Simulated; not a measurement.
# CH6AlBO: one molecule under many settings, part 2 of 2

Gaussian basis; the settings change from run to run.

## Step 9: revPBE/aug-cc-pVTZ

Options: unrestricted orbitals, coordinates scaled by 0.92, D3(BJ) dispersion, relativity set to scalar.

File in.yaml:

```yaml
crystal:
  periodic: [false, false, false]
  atoms:
    - {symbol: B, position_ang: [-1.282583, 0.629188, -0.496463]}
    - {symbol: C, position_ang: [-0.748820, -0.615584, -0.190752]}
    - {symbol: Al, position_ang: [0.815066, -0.171040, 0.616262]}
    - {symbol: O, position_ang: [2.040673, 0.020774, -0.325725]}
    - {symbol: H, position_ang: [-1.058020, 1.120298, -1.458306]}
    - {symbol: H, position_ang: [-1.868506, 1.188753, 0.255589]}
    - {symbol: H, position_ang: [-0.440205, -1.190302, -0.956999]}
    - {symbol: H, position_ang: [-1.200664, -1.142553, 0.539200]}
    - {symbol: H, position_ang: [0.965265, -0.080103, 2.060586]}
    - {symbol: H, position_ang: [2.854155, 0.193464, -0.040632]}
basis:
  gaussian: {orbitals: aug-cc-pVTZ}
magnetization: {spin_polarized: true, initial_magnetization: 0}
hamiltonian: {xc: {name: revPBE}, dispersion: d3bj, pseudopotentials: {relativity: scalar}}
output: {forces: true}
```

Command:

```console
> dft run in.yaml --threads 2 --pin off --events-out ev --progress --plain --max-ram 4352MiB
```

The log of the run:

```text
Functional definition: revPBE
  name "revPBE"
  cite "Zhang & Yang, Phys. Rev. Lett. 80, 890 (1998) doi:10.1103/PhysRevLett.80.890"
  cite "Perdew, Burke & Ernzerhof, Phys. Rev. Lett. 77, 3865 (1996) doi:10.1103/PhysRevLett.77.3865"
  parameter kappa = 1.245
  parameter beta = 0.06672455060314922
  exchange = pbe_x(kappa = kappa, mu = beta*pi^2/3)
  correlation = pbe_c(beta = beta)
1387 factors; their error is unknown
mean field evaluation 1: about -10444.9267 eV, gradient 7.3e1 eV
mean field evaluation 2: about -10365.8383 eV, gradient 1.4e2 eV
mean field evaluation 4: about -10464.6883 eV, gradient 1.8e1 eV
mean field evaluation 8: about -10465.8859 eV, gradient 5.8e-2 eV
mean field evaluation 16: about -10465.8557 eV, gradient 4.3e-5 eV
mean field -10465.85571474 eV, -384.6131035051 hartree, gradient 4.3e-5 eV, S^2 0.000000; 0 other end points of the search recorded, 0 dependent functions left out
the calculation of the forces begins
reference -10465.85579432 eV, -384.6131064296 hartree; 19, 19 occupied and 307, 307 virtual orbitals, 1387 factors
Total energy: -10466.29604366 eV, -384.6292852942 hartree
Relativity: scalar
Atom 0 at    -1.282583     0.629188    -0.496463 Å, force    -1.042293     1.703415    -0.535885 eV/Å
Atom 1 at    -0.748820    -0.615584    -0.190752 Å, force    -0.513175    -1.120068    -0.235557 eV/Å
Atom 2 at     0.815066    -0.171040     0.616262 Å, force    -2.642915    -0.239729     2.769697 eV/Å
Atom 3 at     2.040673     0.020774    -0.325725 Å, force    -0.162920    -0.289357    -5.251120 eV/Å
Atom 4 at    -1.058020     1.120298    -1.458306 Å, force     0.577965     1.396014    -2.592762 eV/Å
Atom 5 at    -1.868506     1.188753     0.255589 Å, force    -1.578810     1.575438     1.980638 eV/Å
Atom 6 at    -0.440205    -1.190302    -0.956999 Å, force     1.301014    -2.257471    -2.967324 eV/Å
Atom 7 at    -1.200664    -1.142553     0.539200 Å, force    -1.686996    -2.053958     2.907066 eV/Å
Atom 8 at     0.965265    -0.080103     2.060586 Å, force     0.229120     0.142491     2.424879 eV/Å
Atom 9 at     2.854155     0.193464    -0.040632 Å, force     5.519009     1.143225     1.500367 eV/Å
Dipole moment:     0.309465    -0.234142     0.190431 e Å
```

It took 11 s on 2 threads of Arm Neoverse V2, shared host; peak memory 0.58 GiB.

Largest force 5.832 eV/Å, dipole 2.08 D, ⟨S²⟩ 0.000.

## Step 10: BHLYP/def2-mTZVP

Set apart from the defaults: atoms shaken by 0.15 Å.

File in.yaml:

```yaml
crystal:
  periodic: [false, false, false]
  atoms:
    - {symbol: B, position_ang: [-1.605080, 0.618592, -0.179399]}
    - {symbol: C, position_ang: [-0.893896, -0.636477, -0.335827]}
    - {symbol: Al, position_ang: [0.986276, -0.210423, 0.542466]}
    - {symbol: O, position_ang: [2.367349, 0.145792, -0.231910]}
    - {symbol: H, position_ang: [-1.113004, 1.182113, -1.640786]}
    - {symbol: H, position_ang: [-1.851350, 1.407897, 0.131805]}
    - {symbol: H, position_ang: [-0.215775, -1.358866, -0.949486]}
    - {symbol: H, position_ang: [-1.258341, -1.119446, 0.511692]}
    - {symbol: H, position_ang: [1.059076, 0.074029, 2.053024]}
    - {symbol: H, position_ang: [3.228323, 0.315724, 0.005574]}
basis:
  gaussian: {orbitals: def2-mTZVP}
hamiltonian: {xc: {name: BHLYP}}
output: {forces: true}
```

The command is unchanged.

The log of the run:

```text
Functional definition: BHLYP
  name "BHLYP"
  cite "Becke, J. Chem. Phys. 98, 1372 (1993) doi:10.1063/1.464304"
  cite "Becke, Phys. Rev. A 38, 3098 (1988) doi:10.1103/PhysRevA.38.3098"
  cite "Lee, Yang & Parr, Phys. Rev. B 37, 785 (1988) doi:10.1103/PhysRevB.37.785"
  parameter a = 0.5
  exchange = (1 - a)*b88_x + a*exact_x
  correlation = lyp_c
972 factors; integrals over basis functions are off by at most 9.5e-4 eV
mean field evaluation 1: about -10441.1046 eV, gradient 6.7e1 eV
mean field evaluation 2: about -10437.9521 eV, gradient 7.8e1 eV
mean field evaluation 4: about -10449.5983 eV, gradient 3.6e0 eV
mean field evaluation 8: about -10449.6941 eV, gradient 1.0e-1 eV
mean field evaluation 16: about -10449.6941 eV, gradient 7.0e-5 eV
mean field -10449.69412725 eV, -384.0191761195 hartree, gradient 7.0e-5 eV, S^2 0.000000; 0 other end points of the search recorded, 0 dependent functions left out
the calculation of the forces begins
reference -10449.69432206 eV, -384.0191832783 hartree; 19, 19 occupied and 83, 83 virtual orbitals, 972 factors
Total energy: -10449.69432206 eV, -384.0191832783 hartree
Atom 0 at    -1.605080     0.618592    -0.179399 Å, force     8.033660   -11.830355   -13.226531 eV/Å
Atom 1 at    -0.893896    -0.636477    -0.335827 Å, force     2.785755    -1.697570     2.218036 eV/Å
Atom 2 at     0.986276    -0.210423     0.542466 Å, force    -2.426363     0.853452     0.749278 eV/Å
Atom 3 at     2.367349     0.145792    -0.231910 Å, force    -1.317178    -0.561498    -2.042972 eV/Å
Atom 4 at    -1.113004     1.182113    -1.640786 Å, force    -1.129910    -0.242084     2.137135 eV/Å
Atom 5 at    -1.851350     1.407897     0.131805 Å, force    -5.782165    14.123787     7.556898 eV/Å
Atom 6 at    -0.215775    -1.358866    -0.949486 Å, force    -2.463433     1.743662    -0.278508 eV/Å
Atom 7 at    -1.258341    -1.119446     0.511692 Å, force     0.005876    -2.552915     1.589339 eV/Å
Atom 8 at     1.059076     0.074029     2.053024 Å, force    -0.126711    -0.290564     0.566609 eV/Å
Atom 9 at     3.228323     0.315724     0.005574 Å, force     2.420469     0.454084     0.730714 eV/Å
Dipole moment:     0.441987    -0.489430     0.500885 e Å
```

Run time: 1.9 s. Hardware: 2 threads of Arm Neoverse V2, shared host; peak memory 0.39 GiB.

Largest force 19.479 eV/Å, dipole 3.98 D.

## Step 11: All runs side by side

| level | charge | multiplicity | geometry | functions | energy (eV) | time |
| --- | --- | --- | --- | --- | --- | --- |
| revPBE0/6-31++G** | -1 | 2 | relaxed | 116 | -10453.292 | 8 s |
| B97/aug-cc-pVTZ | 0 | 1 | shaken | 326 | -10452.943 | 16 s |
| wB97M-V/def2-TZVP | 0 | 1 | relaxed | 166 | -10455.776 | 56 s |
| RPA/x2c-TZVPPall | 0 | 1 | relaxed | 219 | -10459.536 | 31 s |
| PBE0-DH/x2c-TZVPPall | 0 | 1 | relaxed | 219 | -10463.761 | 14 s |
| r2SCAN0/aug-cc-pVTZ | 0 | 1 | relaxed | 326 | -10454.606 | 17 s |
| SVWN5/ANO-RCC-VTZP | 0 | 1 | relaxed | 208 | -10410.081 | 5.5 s |
| revPBE/aug-cc-pVTZ | 0 | 1 | scaled | 326 | -10466.296 | 11 s |
| BHLYP/def2-mTZVP | 0 | 1 | shaken | 102 | -10449.694 | 1.9 s |

## Step 12: Outcome

This closing draws on all 2 parts.

```
                                         quantity                    value
                                             runs                        9
                                         quickest  BHLYP/def2-mTZVP, 1.9 s
                                          slowest  wB97M-V/def2-TZVP, 56 s
spread of total energies, same state and geometry                  53.7 eV
                  dipole, same state and geometry           1.91 to 2.05 D
```

What this shows: Run time spans a factor of 29, from BHLYP/def2-mTZVP to wB97M-V/def2-TZVP. The jobs differ in tasks and options as well as level. Total energies at one charge and spin differ by 54 eV between levels, so only differences within one level mean anything. Some of these runs are scalar-relativistic and others not, which shifts the totals of all-electron atoms past neon by eV; core potentials, where a basis has them, take the core out of the total altogether. At the PBE0-D4/def2-TZVP geometry and in the same state, runs without warnings or point charges leave forces up to 0.62 eV/Å (SVWN5/ANO-RCC-VTZP), against 19.5 eV/Å where the atoms were moved. At that geometry and state the dipole changes by 8 % between the lowest and highest value.
